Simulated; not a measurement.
# C2H6SSi: one molecule under many settings

Aim: run C2H6SSi under a spread of inputs, and see what each costs and gives.

The runs use an electronic-structure code, Gaussian basis; the settings change from run to run.

## 1. The geometry

The geometry comes from an earlier relaxation with PBE0-D4 in a triple-zeta def2 set; it is a stationary point, not always the lowest conformer.

SMILES `C[SiH]1CS1`, 10 atoms, charge 0, spin multiplicity 1.

Atoms are counted from 1 here; the program's logs count them from 0.

Bond lengths: C1–Si2 1.856 Å, C1–H5 1.092 Å, C1–H6 1.091 Å, C1–H7 1.093 Å, Si2–C3 1.839 Å, Si2–S4 2.090 Å, Si2–H8 1.481 Å, C3–S4 1.867 Å, C3–H9 1.086 Å, C3–H10 1.086 Å. Angles: Si2–C1–H5 110.6°, Si2–C1–H6 110.1°, Si2–C1–H7 110.5°, H5–C1–H6 108.4°, H5–C1–H7 108.0°, H6–C1–H7 109.0°, C1–Si2–C3 120.9°, C1–Si2–S4 120.2°, C1–Si2–H8 113.5°, C3–Si2–S4 56.3°, C3–Si2–H8 117.4°, S4–Si2–H8 117.0°, Si2–C3–S4 68.7°, Si2–C3–H9 120.5°, Si2–C3–H10 120.0°, S4–C3–H9 112.9°, S4–C3–H10 112.8°, H9–C3–H10 113.2° and more.

## 2. B2GP-PLYP/6-31++G**

Options: atoms shaken by 0.15 Å.

Input file in.yaml:

```yaml
crystal:
  periodic: [false, false, false]
  atoms:
    - {symbol: C, position_ang: [-1.128274, 1.309500, 0.096031]}
    - {symbol: Si, position_ang: [0.399478, -0.175470, -0.744614]}
    - {symbol: C, position_ang: [0.835462, -1.215702, 0.236378]}
    - {symbol: S, position_ang: [-0.319002, -2.009439, -0.542848]}
    - {symbol: H, position_ang: [-1.540224, 1.725594, -0.932400]}
    - {symbol: H, position_ang: [-1.572644, 0.828784, 0.783683]}
    - {symbol: H, position_ang: [-0.259333, 2.434551, 0.584600]}
    - {symbol: H, position_ang: [1.015771, 0.315445, -2.080403]}
    - {symbol: H, position_ang: [1.843364, -1.733993, 0.248939]}
    - {symbol: H, position_ang: [0.763421, -1.325540, 1.780711]}
basis:
  gaussian: {orbitals: "6-31++G**"}
hamiltonian: {xc: {name: B2GP-PLYP}}
output: {forces: true}
```

Run with:

```
$ dft run in.yaml --threads 2 --pin off --events-out ev --progress --plain --max-ram 4352MiB
```

The log of the run, shortened:

```text
Functional definition: B2GP-PLYP
  name "B2GP-PLYP"
  cite "Karton, Tarnopolsky, Lamère, Schatz & Martin, J. Phys. Chem. A 112, 12868 (2008) doi:10.1021/jp801805p"
  cite "Becke, Phys. Rev. A 38, 3098 (1988) doi:10.1103/PhysRevA.38.3098"
  cite "Lee, Yang & Parr, Phys. Rev. B 37, 785 (1988) doi:10.1103/PhysRevB.37.785"
[...]
1064 factors; integrals over basis functions are off by at most 1.0e-3 eV
[...]
mean field -20857.10430430 eV, -766.4844457301 hartree, gradient 8.0e-6 eV, S^2 0.000000; 0 other end points of the search recorded, 0 dependent functions left out
12 core orbitals not correlated: weight in the atoms' cores, before any rotation towards them, 1.000 or more for the frozen orbitals, at most 0.000 for the correlated occupied ones
reference -20857.10447127 eV, -766.4844518659 hartree; 12, 12 occupied and 96, 96 virtual orbitals, 1064 factors
second order -16.81649361 eV of doubles, -0.00000000 eV of singles
[...]
Total energy: -20863.15840896 eV, -766.7069299727 hartree
Atom 0 at    -1.128274     1.309500     0.096031 Å, force     8.935626     6.145812    -8.163918 eV/Å
Atom 1 at     0.399478    -0.175470    -0.744614 Å, force    -6.674260    15.650605    -9.734300 eV/Å
Atom 2 at     0.835462    -1.215702     0.236378 Å, force    11.621439   -10.061744    17.638611 eV/Å
Atom 3 at    -0.319002    -2.009439    -0.542848 Å, force    -5.862375    -5.254847    -3.589110 eV/Å
Atom 4 at    -1.540224     1.725594    -0.932400 Å, force     0.070373    -0.961529     2.879130 eV/Å
Atom 5 at    -1.572644     0.828784     0.783683 Å, force    -3.947552    -3.210631     5.091296 eV/Å
Atom 6 at    -0.259333     2.434551     0.584600 Å, force    -2.945260    -3.646191    -1.294060 eV/Å
Atom 7 at     1.015771     0.315445    -2.080403 Å, force    -0.218101    -0.475781     1.227913 eV/Å
Atom 8 at     1.843364    -1.733993     0.248939 Å, force    -0.957295     0.795554    -0.183208 eV/Å
Atom 9 at     0.763421    -1.325540     1.780711 Å, force    -0.022594     1.018752    -3.872353 eV/Å
Dipole moment:     0.272677     0.133959    -0.083318 e Å
```

Wall time 9.5 s (2 threads of Arm Neoverse V1, shared host); peak memory 0.29 GiB.

Largest force 23.397 eV/Å, dipole 1.51 D.

## 3. wB97X/cc-pVDZ

Options: density fitting with cc-pVTZ-jkfit, a grid of angular degree 23, finite nuclei, high accuracy.

Input file in.yaml:

```yaml
crystal:
  periodic: [false, false, false]
  atoms:
    - {symbol: C, position_ang: [-0.878544, 1.303846, 0.072526]}
    - {symbol: Si, position_ang: [0.201683, -0.038835, -0.616047]}
    - {symbol: C, position_ang: [0.924348, -1.326128, 0.480140]}
    - {symbol: S, position_ang: [-0.441929, -2.026801, -0.581934]}
    - {symbol: H, position_ang: [-1.609220, 1.629290, -0.671429]}
    - {symbol: H, position_ang: [-1.416926, 0.940521, 0.949395]}
    - {symbol: H, position_ang: [-0.277440, 2.170991, 0.358868]}
    - {symbol: H, position_ang: [1.002983, 0.389621, -1.786004]}
    - {symbol: H, position_ang: [1.895808, -1.757416, 0.258390]}
    - {symbol: H, position_ang: [0.682335, -1.336189, 1.539094]}
basis:
  gaussian: {orbitals: cc-pVDZ, fitting: {mean_field: cc-pVTZ-jkfit}, final_grid: {core_spheres: 8, valence_spheres: 7, degree: 23}, nuclear_model: gaussian}
hamiltonian: {xc: {name: wB97X}}
accuracy: high
```

The command is unchanged.

The log of the run, shortened:

```text
Functional definition: wB97X
  name "wB97X"
  cite "Chai & Head-Gordon, J. Chem. Phys. 128, 084106 (2008) doi:10.1063/1.2834918"
  cite "Becke, J. Chem. Phys. 107, 8554 (1997) doi:10.1063/1.475007"
[...]
  # The coefficients of nought are those of the uniform gas.
[...]
      + exact_x_lr(omega)
[...]
      + integral(e_c_pw_opposite_spin*poly(b97_u_opposite, 1, cos1, cos2, cos3, cos4))
580 factors; integrals over basis functions are off by at most 4.3e-2 eV
580 factors; integrals over basis functions are off by at most 2.0e-8 eV
[...]
mean field -20884.33873916 eV, -767.4852927509 hartree, gradient 7.3e-8 eV, S^2 0.000000; 0 other end points of the search recorded, 0 dependent functions left out
reference -20884.33873721 eV, -767.4852926794 hartree; 24, 24 occupied and 70, 70 virtual orbitals, 580 factors
Total energy: -20884.33873721 eV, -767.4852926794 hartree
```

Run time: 1.6 s. Hardware: 2 threads of Arm Neoverse V1, shared host.

## 4. PBEsol/6-31++G**

Options: charge +1, multiplicity 2, atoms shaken by 0.08 Å, the search for lower states set to off.

Input file in.yaml:

```yaml
crystal:
  periodic: [false, false, false]
  atoms:
    - {symbol: C, position_ang: [-0.881274, 1.277824, -0.038376]}
    - {symbol: Si, position_ang: [0.234485, -0.026663, -0.631990]}
    - {symbol: C, position_ang: [0.860373, -1.265545, 0.504776]}
    - {symbol: S, position_ang: [-0.541285, -1.984045, -0.597912]}
    - {symbol: H, position_ang: [-1.587177, 1.754037, -0.634694]}
    - {symbol: H, position_ang: [-1.368434, 0.776893, 1.013897]}
    - {symbol: H, position_ang: [-0.226971, 2.137685, 0.374985]}
    - {symbol: H, position_ang: [1.090754, 0.307903, -1.785946]}
    - {symbol: H, position_ang: [1.971001, -1.922427, 0.398244]}
    - {symbol: H, position_ang: [0.616740, -1.359376, 1.352787]}
basis:
  gaussian: {orbitals: "6-31++G**"}
total_charge: 1
magnetization: {spin_polarized: true, initial_magnetization: 1}
hamiltonian: {xc: {name: PBEsol}}
scf: {lower_state_search: off}
output: {forces: true}
```

The command is unchanged.

The log of the run, shortened:

```text
Functional definition: PBEsol
  name "PBEsol"
  cite "Perdew et al., Phys. Rev. Lett. 100, 136406 (2008) doi:10.1103/PhysRevLett.100.136406"
  cite "Perdew, Burke & Ernzerhof, Phys. Rev. Lett. 77, 3865 (1996) doi:10.1103/PhysRevLett.77.3865"
  parent pbesol
[...]
1236 factors; their error is unknown
[...]
mean field -20820.35111779 eV, -765.1337910380 hartree, gradient 3.1e-6 eV, S^2 0.752626; 0 other end points of the search recorded, 0 dependent functions left out
[...]
reference -20820.35120095 eV, -765.1337940939 hartree; 24, 23 occupied and 96, 97 virtual orbitals, 1236 factors
Total energy: -20820.35120095 eV, -765.1337940939 hartree
Atom 0 at    -0.881274     1.277824    -0.038376 Å, force     0.962364    -0.844951     5.285546 eV/Å
Atom 1 at     0.234485    -0.026663    -0.631990 Å, force     0.697711     2.267502    -1.049119 eV/Å
Atom 2 at     0.860373    -1.265545     0.504776 Å, force     6.138404    -1.597242   -12.607925 eV/Å
Atom 3 at    -0.541285    -1.984045    -0.597912 Å, force     0.291690    -1.110859     0.422521 eV/Å
Atom 4 at    -1.587177     1.754037    -0.634694 Å, force    -1.849599     0.610025    -1.526999 eV/Å
Atom 5 at    -1.368434     0.776893     1.013897 Å, force     0.811483     1.479823    -2.692568 eV/Å
Atom 6 at    -0.226971     2.137685     0.374985 Å, force    -0.427105    -1.039245    -0.451836 eV/Å
Atom 7 at     1.090754     0.307903    -1.785946 Å, force     0.162118    -0.233493    -0.372539 eV/Å
Atom 8 at     1.971001    -1.922427     0.398244 Å, force    -2.958271     1.845023    -0.149057 eV/Å
Atom 9 at     0.616740    -1.359376     1.352787 Å, force    -3.828795    -1.376583    13.141975 eV/Å
Dipole moment:     0.177997     0.059565     0.124528 e Å
Checks for a lower state left out: stability, starts, cluster_reference, orbital_swaps, neighbouring_geometries, increment
```

It took 2.8 s on 2 threads of Arm Neoverse V1, shared host.

Largest force 14.114 eV/Å, ⟨S²⟩ 0.753.

## 5. PBEsol/cc-pVTZ

Set apart from the defaults: atoms shaken by 0.15 Å.

Input file in.yaml:

```yaml
crystal:
  periodic: [false, false, false]
  atoms:
    - {symbol: C, position_ang: [-0.749805, 1.223843, 0.145117]}
    - {symbol: Si, position_ang: [0.338831, -0.009291, -0.340689]}
    - {symbol: C, position_ang: [1.167604, -1.386051, 0.610299]}
    - {symbol: S, position_ang: [-0.364129, -2.096294, -0.792506]}
    - {symbol: H, position_ang: [-1.455993, 1.585129, -0.625611]}
    - {symbol: H, position_ang: [-1.133151, 0.999544, 0.950073]}
    - {symbol: H, position_ang: [-0.258870, 1.989969, 0.502634]}
    - {symbol: H, position_ang: [0.904563, 0.405650, -2.056892]}
    - {symbol: H, position_ang: [1.773107, -1.653120, 0.201097]}
    - {symbol: H, position_ang: [0.578987, -1.571665, 1.491723]}
basis:
  gaussian: {orbitals: cc-pVTZ}
hamiltonian: {xc: {name: PBEsol}}
output: {forces: true}
```

Same command.

The log of the run, shortened:

```text
Functional definition: PBEsol
  name "PBEsol"
  cite "Perdew et al., Phys. Rev. Lett. 100, 136406 (2008) doi:10.1103/PhysRevLett.100.136406"
  cite "Perdew, Burke & Ernzerhof, Phys. Rev. Lett. 77, 3865 (1996) doi:10.1103/PhysRevLett.77.3865"
  parent pbesol
[...]
1231 factors; their error is unknown
[...]
mean field -20827.03192287 eV, -765.3793060960 hartree, gradient 2.0e-5 eV, S^2 0.000000; 0 other end points of the search recorded, 0 dependent functions left out
[...]
reference -20827.03195949 eV, -765.3793074418 hartree; 24, 24 occupied and 188, 188 virtual orbitals, 1231 factors
Total energy: -20827.03195949 eV, -765.3793074418 hartree
Atom 0 at    -0.749805     1.223843     0.145117 Å, force    -0.372249     0.963506    -7.840315 eV/Å
Atom 1 at     0.338831    -0.009291    -0.340689 Å, force     2.054008    -3.331656    -5.415557 eV/Å
Atom 2 at     1.167604    -1.386051     0.610299 Å, force   -24.634783    10.611203    11.797055 eV/Å
Atom 3 at    -0.364129    -2.096294    -0.792506 Å, force     1.298581     1.743424     1.578666 eV/Å
Atom 4 at    -1.455993     1.585129    -0.625611 Å, force     0.160867    -0.356959     0.239923 eV/Å
Atom 5 at    -1.133151     0.999544     0.950073 Å, force    -5.204481    -3.003400     8.267636 eV/Å
Atom 6 at    -0.258870     1.989969     0.502634 Å, force     3.285617     4.894406     1.226966 eV/Å
Atom 7 at     0.904563     0.405650    -2.056892 Å, force    -0.327690    -0.398328     2.783913 eV/Å
Atom 8 at     1.773107    -1.653120     0.201097 Å, force    22.840537   -10.489075   -13.408023 eV/Å
Atom 9 at     0.578987    -1.571665     1.491723 Å, force     0.899592    -0.633122     0.769735 eV/Å
Dipole moment:     0.040954     0.603943     0.497833 e Å
```

Run time: 3.6 s. Hardware: 2 threads of Arm Neoverse V1, shared host; peak memory 0.25 GiB.

Largest force 29.303 eV/Å, dipole 3.76 D.

## 6. BLYP/aug-cc-pVTZ

Input file in.yaml:

```yaml
crystal:
  periodic: [false, false, false]
  atoms:
    - {symbol: C, position_ang: [-0.878544, 1.303846, 0.072526]}
    - {symbol: Si, position_ang: [0.201683, -0.038835, -0.616047]}
    - {symbol: C, position_ang: [0.924348, -1.326128, 0.480140]}
    - {symbol: S, position_ang: [-0.441929, -2.026801, -0.581934]}
    - {symbol: H, position_ang: [-1.609220, 1.629290, -0.671429]}
    - {symbol: H, position_ang: [-1.416926, 0.940521, 0.949395]}
    - {symbol: H, position_ang: [-0.277440, 2.170991, 0.358868]}
    - {symbol: H, position_ang: [1.002983, 0.389621, -1.786004]}
    - {symbol: H, position_ang: [1.895808, -1.757416, 0.258390]}
    - {symbol: H, position_ang: [0.682335, -1.336189, 1.539094]}
basis:
  gaussian: {orbitals: aug-cc-pVTZ}
hamiltonian: {xc: {name: BLYP}}
output: {forces: true}
```

The command is unchanged.

The log of the run, shortened:

```text
Functional definition: BLYP
  name "BLYP"
  cite "Becke, Phys. Rev. A 38, 3098 (1988) doi:10.1103/PhysRevA.38.3098"
  cite "Lee, Yang & Parr, Phys. Rev. B 37, 785 (1988) doi:10.1103/PhysRevB.37.785"
[...]
1449 factors; their error is unknown
[...]
mean field -20885.28496463 eV, -767.5200658957 hartree, gradient 3.9e-5 eV, S^2 0.000000; 0 other end points of the search recorded, 0 dependent functions left out
[...]
reference -20885.28539832 eV, -767.5200818335 hartree; 24, 24 occupied and 306, 306 virtual orbitals, 1449 factors
Total energy: -20885.28539832 eV, -767.5200818335 hartree
Atom 0 at    -0.878544     1.303846     0.072526 Å, force    -0.156336     0.204355     0.088201 eV/Å
Atom 1 at     0.201683    -0.038835    -0.616047 Å, force     0.265620     0.525065    -0.309081 eV/Å
Atom 2 at     0.924348    -1.326128     0.480140 Å, force     0.526351     0.025849     0.468767 eV/Å
Atom 3 at    -0.441929    -2.026801    -0.581934 Å, force    -0.703827    -0.924434    -0.390519 eV/Å
Atom 4 at    -1.609220     1.629290    -0.671429 Å, force    -0.110992     0.068833    -0.078257 eV/Å
Atom 5 at    -1.416926     0.940521     0.949395 Å, force    -0.083875    -0.011411     0.117239 eV/Å
Atom 6 at    -0.277440     2.170991     0.358868 Å, force     0.056144     0.136076     0.045809 eV/Å
Atom 7 at     1.002983     0.389621    -1.786004 Å, force     0.064522     0.040515    -0.095280 eV/Å
Atom 8 at     1.895808    -1.757416     0.258390 Å, force     0.128301    -0.053959     0.016396 eV/Å
Atom 9 at     0.682335    -1.336189     1.539094 Å, force     0.014093    -0.010890     0.136726 eV/Å
Dipole moment:     0.092933     0.443354     0.153321 e Å
```

It took 9 s on 2 threads of Arm Neoverse V1, shared host; peak memory 0.53 GiB.

Largest force 1.226 eV/Å, dipole 2.30 D.

(Continued in part 2 of 2.)
